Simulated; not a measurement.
# CO on a Mo(110) slab cut from the Im-3m phase: tilt and azimuth of an adsorbed molecule

A grid of calculations on CO on a Mo(110) slab cut from the Im-3m phase (12 atoms of substrate and one adsorbate in a 2 × 2 cell), to see where the energy is lowest and how it rises around there.

The COD entry's cell or inner coordinates are ideal or old and differ from later refinements, so a difference from it is no clean test against experiment.

Method: DFT PBE, scalar-relativistic, plane waves, PAW.

5 further runs of the same task are left out: 5 set aside as unsound or not needed.

## 1. The structure to begin with

The structure is cubic, space group Im-3m (No. 229). Conventional cell: a = 3.160 Å, b = 3.160 Å, c = 3.160 Å, α = 90.00°, β = 90.00°, γ = 90.00°. Around Mo (site symmetry m-3m) lie 8 Mo at 2.74 Å.

Coordinates:

```
Mo
1.0
    -1.58022    1.58022    1.58022
     1.58022   -1.58022    1.58022
     1.58022    1.58022   -1.58022
Mo
1
Direct
  0.00000 0.00000 0.00000
```

This cell was relaxed beforehand with the same method: volume 15.78 Å³/atom, gap on the mesh none (metal).

## 2. The grid

Atoms count from 1 in the order of the input.

CO stands on one site of a rigid substrate at a fixed height and bond length while its axis is turned; the height is held at 1.91 Å.

The axes are (1) tilt of the C13-O14 axis from the surface normal: 7 values from 0 to 90 °; (2) azimuth of the C13-O14 axis from the diagonal of the surface cell: 12 values from 0 to 330 °, periodic.

Nothing else is relaxed. Points are written as (first, second).

Of the runs on the grid, 8 are shown in the steps below; the others differ only in the two coordinates.

## 3. Point (30°, 90°)

A dipole layer in the vacuum cancels the field that periodic copies would set up if the slab's two faces differ.

File input.yaml:

```yaml
crystal:
  lattice:
    - [5.4740406976, 0.0, 0.0]
    - [-1.8246802325, 5.1609750636, 0.0]
    - [0.0, 0.0, 22.3082144184]
  atoms:
    - { symbol: Mo, position: [0.25, 0.25, 0.1793061482] }
    - { symbol: Mo, position: [0.25, 0.75, 0.1793061482] }
    - { symbol: Mo, position: [0.75, 0.25, 0.1793061482] }
    - { symbol: Mo, position: [0.75, 0.75, 0.1793061482] }
    - { symbol: Mo, position: [0.0, 0.0, 0.2758696768] }
    - { symbol: Mo, position: [0.0, 0.5, 0.2758696768] }
    - { symbol: Mo, position: [0.5, 0.0, 0.2758696768] }
    - { symbol: Mo, position: [0.5, 0.5, 0.2758696768] }
    - { symbol: Mo, position: [0.25, 0.25, 0.3724284814] }
    - { symbol: Mo, position: [0.25, 0.75, 0.3724284814] }
    - { symbol: Mo, position: [0.75, 0.25, 0.3724284814] }
    - { symbol: Mo, position: [0.75, 0.75, 0.3724284814] }
    - { symbol: C, position: [1.0, 0.75, 0.4580471671] }
    - { symbol: O, position: [0.9351163003, 0.8148836997, 0.5030794342] }
basis:
  ecutwfc: 420
kpoints:
  mp_grid: { grid: [5, 5, 1] }
hamiltonian:
  xc: pbe
scf:
  occupations: { method: gaussian, width: 0.1 }
output:
  forces: true
  eigenvalues: true
efield:
  axis: 3
  dipole_correction: true
  ramp_width: 0.04
```

Launch:

```sh
$ dft run input.yaml --threads 4 --pin off --max-ram 12288MiB --backend cpu --events-out ev --progress --plain --runs-dir out
```

Output, cut to the lines that bear on the results:

```text
Warning: RAYON_NUM_THREADS=4 ignored (pool sized by the plan → 4); use --threads N
[...]
Pseudopotentials: kind: paw
Pseudopotential: Mo, paw, valence charge 14, recommended cutoff 420 eV (normal), Mo.paw
Pseudopotential: C, paw, valence charge 4, recommended cutoff 420 eV (normal), C.paw
Pseudopotential: O, paw, valence charge 6, recommended cutoff 420 eV (normal), O.paw
Functional definition: PBE
[...]
Crystal: 14 atoms, lattice volume = 630.238 Å³
Basis set: ecut = 420 eV, 12303 PW (Γ), exchange–correlation on 80×80×300 points (8 copies of the dense FFT grid, shifted against one another)
Bands: 107, of which v1, the nominal top of the filled ones, is band 89 counted from 1 (88 counted from 0)
Symmetry: 1 space group operations
Space group: P1 (ITA 1), of the structure as read, at distance tolerance 8.6e-5 Å
k-points: 13 of 25 (time reversal used)
[...]
SCF iter   1: F=—  HF=-60279.873356 eV  |F-HF|=—  |Δ(HF+E_count)|=         —  Δρ=6.06e-3  dr2=6.54e-1  ethr=1.77e-3  p=-0.088 e·Å  D=-2.53e-2 V/Å  ΔV_dip=0.56 eV  dr2_dipole=3.21e-2  V_vac-E_F(+/−)=5.40/4.84 eV  ⟨swp⟩=9.0  Hψ=6942  notcnv=0
[...]
SCF iter   9: F=-60279.841776 eV  HF=-60279.841776 eV  |F-HF|=1.96e-7  |Δ(HF+E_count)|=   7.72e-7  Δρ=2.96e-6  dr2=7.44e-8  ethr=5.62e-11  p=-0.079 e·Å  D=-2.28e-2 V/Å  ΔV_dip=0.51 eV  dr2_dipole=9.38e-10  V_vac-E_F(+/−)=5.16/4.65 eV  ⟨swp⟩=13.2  Hψ=7557  notcnv=0
[...]
SCF converged after 9 iterations
Free energy (F): -60279.841776 eV
[...]
E sigma→0 (E₀):  -60279.806975 eV
Entropy (-TS):   -0.069603 eV (-4.972 meV/atom)
Fermi energy:    3.227694 eV
Dipole field:    D = -0.022800 V/Å  (p = -0.079412 e·Å, saw-weighted, corrected)
Work function:   Φ+ = 5.1605 eV   Φ− = 4.6519 eV
Levels:          The Fermi level and band energies are counted from a zero that moves with the ramp; work functions are not
[...]
--- Forces (eV/Å), atoms counted from 1 ---
  atom   1  Mo     0.09200692    -0.02596791    -0.04510136
  atom   2  Mo    -0.00048774    -0.03840148     0.04086282
  atom   3  Mo    -0.07732926    -0.03226318     0.12775427
  atom   4  Mo     0.01984973     0.05993940    -0.02982707
  atom   5  Mo    -0.00481127     0.13001827    -0.10830771
  atom   6  Mo    -0.02596102    -0.13242780    -0.21589178
  atom   7  Mo     0.13855885     0.16690002    -0.36542081
  atom   8  Mo    -0.17407112     0.02560090     0.00265492
[...]
--- Band table (eV; the first three rows and the last of 13) ---
[...]
```

Run time: 14 s. Hardware: 4 threads of Intel Xeon Platinum 8488C (Sapphire Rapids), shared host; peak memory 1.8 GiB.

This gives work function 5.16 eV (top face), 4.65 eV (bottom face); dipole along +c -0.079 e·Å per cell.

## 4. Grid point (90°, 90°)

input.yaml, as its differences from that of step 3:

```diff
@@ -19,3 +19,3 @@
     - { symbol: C, position: [1.0, 0.75, 0.4580471671] }
-    - { symbol: O, position: [0.9351163003, 0.8148836997, 0.5030794342] }
+    - { symbol: O, position: [0.8702326006, 0.8797673994, 0.4580471671] }
 basis:
```

Launch:

```sh
$ dft run input.yaml --threads 4 --pin off --max-ram 12288MiB --backend cpu --events-out ev --progress --plain --runs-dir out
```

Output, cut to the lines that bear on the results:

```text
[...]
SCF converged after 9 iterations
Free energy (F): -60278.617771 eV
[...]
E sigma→0 (E₀):  -60278.584185 eV
Entropy (-TS):   -0.067171 eV (-4.798 meV/atom)
Fermi energy:    3.423157 eV
Dipole field:    D = 0.002468 V/Å  (p = 0.008596 e·Å, saw-weighted, corrected)
Work function:   Φ+ = 4.6100 eV   Φ− = 4.6650 eV
Levels:          The Fermi level and band energies are counted from a zero that moves with the ramp; work functions are not
[...]
--- Forces (eV/Å), atoms counted from 1 ---
  atom   1  Mo     0.07455912     0.12303246     0.06516061
  atom   2  Mo    -0.00986139    -0.07089915    -0.06359472
  atom   3  Mo    -0.11082815    -0.02482561     0.01081689
  atom   4  Mo     0.00174710     0.05908775    -0.10368853
  atom   5  Mo     0.03100630     0.00975610    -0.07847882
  atom   6  Mo    -0.12668395    -0.06004731    -0.06446236
  atom   7  Mo     0.29114119     0.07920193    -0.13296621
  atom   8  Mo    -0.18927945    -0.35017496    -0.37752314
[...]
--- Band table (eV; the first three rows and the last of 13) ---
[...]
```

Run time: 13 s. Hardware: 4 threads of Intel Xeon Platinum 8488C (Sapphire Rapids), shared host; peak memory 1.8 GiB.

From the log: work function 4.61 eV (top face), 4.67 eV (bottom face); dipole along +c 0.009 e·Å per cell.

## 5. The run at (90°, 150°)

input.yaml, as its differences from that of step 4:

```diff
@@ -19,3 +19,3 @@
     - { symbol: C, position: [1.0, 0.75, 0.4580471671] }
-    - { symbol: O, position: [0.8702326006, 0.8797673994, 0.4580471671] }
+    - { symbol: O, position: [0.7761843435, 0.6559517428, 0.4580471671] }
 basis:
```

Launch:

```sh
$ dft run input.yaml --threads 4 --pin off --max-ram 12288MiB --backend cpu --events-out ev --progress --plain --runs-dir out
```

Output, cut to the lines that bear on the results:

```text
[...]
SCF converged after 9 iterations
Free energy (F): -60278.767385 eV
[...]
E sigma→0 (E₀):  -60278.736316 eV
Entropy (-TS):   -0.062139 eV (-4.439 meV/atom)
Fermi energy:    3.464455 eV
Dipole field:    D = 0.006991 V/Å  (p = 0.024348 e·Å, saw-weighted, corrected)
Work function:   Φ+ = 4.5101 eV   Φ− = 4.6660 eV
Levels:          The Fermi level and band energies are counted from a zero that moves with the ramp; work functions are not
[...]
--- Forces (eV/Å), atoms counted from 1 ---
  atom   1  Mo     0.07948126    -0.14197669     0.08144834
  atom   2  Mo     0.00010463     0.07340520    -0.06312056
  atom   3  Mo    -0.05843612    -0.00261490     0.00843857
  atom   4  Mo    -0.02466308     0.06001800    -0.06243583
  atom   5  Mo     0.13890308     0.23608828    -0.30864639
  atom   6  Mo    -0.08855227    -0.07557040     0.02293770
  atom   7  Mo     0.29263614    -0.00309527    -0.18336082
  atom   8  Mo    -0.20961994    -0.14613304    -0.14309439
[...]
--- Band table (eV; the first three rows and the last of 13) ---
[...]
```

Wall time 14 s (4 threads of Intel Xeon Platinum 8488C (Sapphire Rapids), shared host); peak memory 1.8 GiB.

From the log: work function 4.51 eV (top face), 4.67 eV (bottom face); dipole along +c 0.024 e·Å per cell.

## 6. Grid point (15°, 90°)

input.yaml, as its differences from that of step 5:

```diff
@@ -19,3 +19,3 @@
     - { symbol: C, position: [1.0, 0.75, 0.4580471671] }
-    - { symbol: O, position: [0.7761843435, 0.6559517428, 0.4580471671] }
+    - { symbol: O, position: [0.9664137256, 0.7835862744, 0.5082741346] }
 basis:
```

Launch:

```sh
$ dft run input.yaml --threads 4 --pin off --max-ram 12288MiB --backend cpu --events-out ev --progress --plain --runs-dir out
```

Output, cut to the lines that bear on the results:

```text
[...]
SCF converged after 9 iterations
Free energy (F): -60279.965548 eV
[...]
E sigma→0 (E₀):  -60279.932290 eV
Entropy (-TS):   -0.066516 eV (-4.751 meV/atom)
Fermi energy:    3.181773 eV
Dipole field:    D = -0.029254 V/Å  (p = -0.101891 e·Å, saw-weighted, corrected)
Work function:   Φ+ = 5.2952 eV   Φ− = 4.6426 eV
Levels:          The Fermi level and band energies are counted from a zero that moves with the ramp; work functions are not
[...]
--- Forces (eV/Å), atoms counted from 1 ---
  atom   1  Mo     0.10452863    -0.02338104     0.00334060
  atom   2  Mo    -0.00242146    -0.03799046     0.05873286
  atom   3  Mo    -0.09230476    -0.01291110     0.10729107
  atom   4  Mo     0.00595808     0.05453664     0.01157098
  atom   5  Mo    -0.00252667     0.14940347    -0.16206239
  atom   6  Mo    -0.00816190    -0.15563177    -0.23102693
  atom   7  Mo     0.14830732     0.11190016    -0.30720959
  atom   8  Mo    -0.16553467     0.00143883    -0.09664945
[...]
--- Band table (eV; the first three rows and the last of 13) ---
[...]
```

Wall time 13 s (4 threads of Intel Xeon Platinum 8488C (Sapphire Rapids), shared host); peak memory 1.9 GiB.

Read from this run: work function 5.30 eV (top face), 4.64 eV (bottom face); dipole along +c -0.102 e·Å per cell.

## 7. The run at (15°, 150°)

input.yaml, as its differences from that of step 6:

```diff
@@ -19,3 +19,3 @@
     - { symbol: C, position: [1.0, 0.75, 0.4580471671] }
-    - { symbol: O, position: [0.9664137256, 0.7835862744, 0.5082741346] }
+    - { symbol: O, position: [0.9420722455, 0.7256585199, 0.5082741346] }
 basis:
```

Launch:

```sh
$ dft run input.yaml --threads 4 --pin off --max-ram 12288MiB --backend cpu --events-out ev --progress --plain --runs-dir out
```

Output, cut to the lines that bear on the results:

```text
[...]
SCF converged after 9 iterations
Free energy (F): -60279.973018 eV
[...]
E sigma→0 (E₀):  -60279.939755 eV
Entropy (-TS):   -0.066527 eV (-4.752 meV/atom)
Fermi energy:    3.187274 eV
Dipole field:    D = -0.028760 V/Å  (p = -0.100170 e·Å, saw-weighted, corrected)
Work function:   Φ+ = 5.2837 eV   Φ− = 4.6420 eV
Levels:          The Fermi level and band energies are counted from a zero that moves with the ramp; work functions are not
[...]
--- Forces (eV/Å), atoms counted from 1 ---
  atom   1  Mo     0.09657068    -0.00345182    -0.00853054
  atom   2  Mo     0.00045989    -0.04599969     0.05951884
  atom   3  Mo    -0.10940103     0.00611306     0.12256630
  atom   4  Mo     0.00625820     0.03960555     0.00733574
  atom   5  Mo     0.00517369     0.13251723    -0.11239366
  atom   6  Mo    -0.00021015    -0.16579451    -0.27317858
  atom   7  Mo     0.14679876     0.11328870    -0.30126730
  atom   8  Mo    -0.17406059     0.00823066    -0.10086392
[...]
--- Band table (eV; the first three rows and the last of 13) ---
[...]
```

Wall time 14 s (4 threads of Intel Xeon Platinum 8488C (Sapphire Rapids), shared host); peak memory 1.8 GiB.

This gives work function 5.28 eV (top face), 4.64 eV (bottom face); dipole along +c -0.100 e·Å per cell.

(Continued in part 2 of 2.)
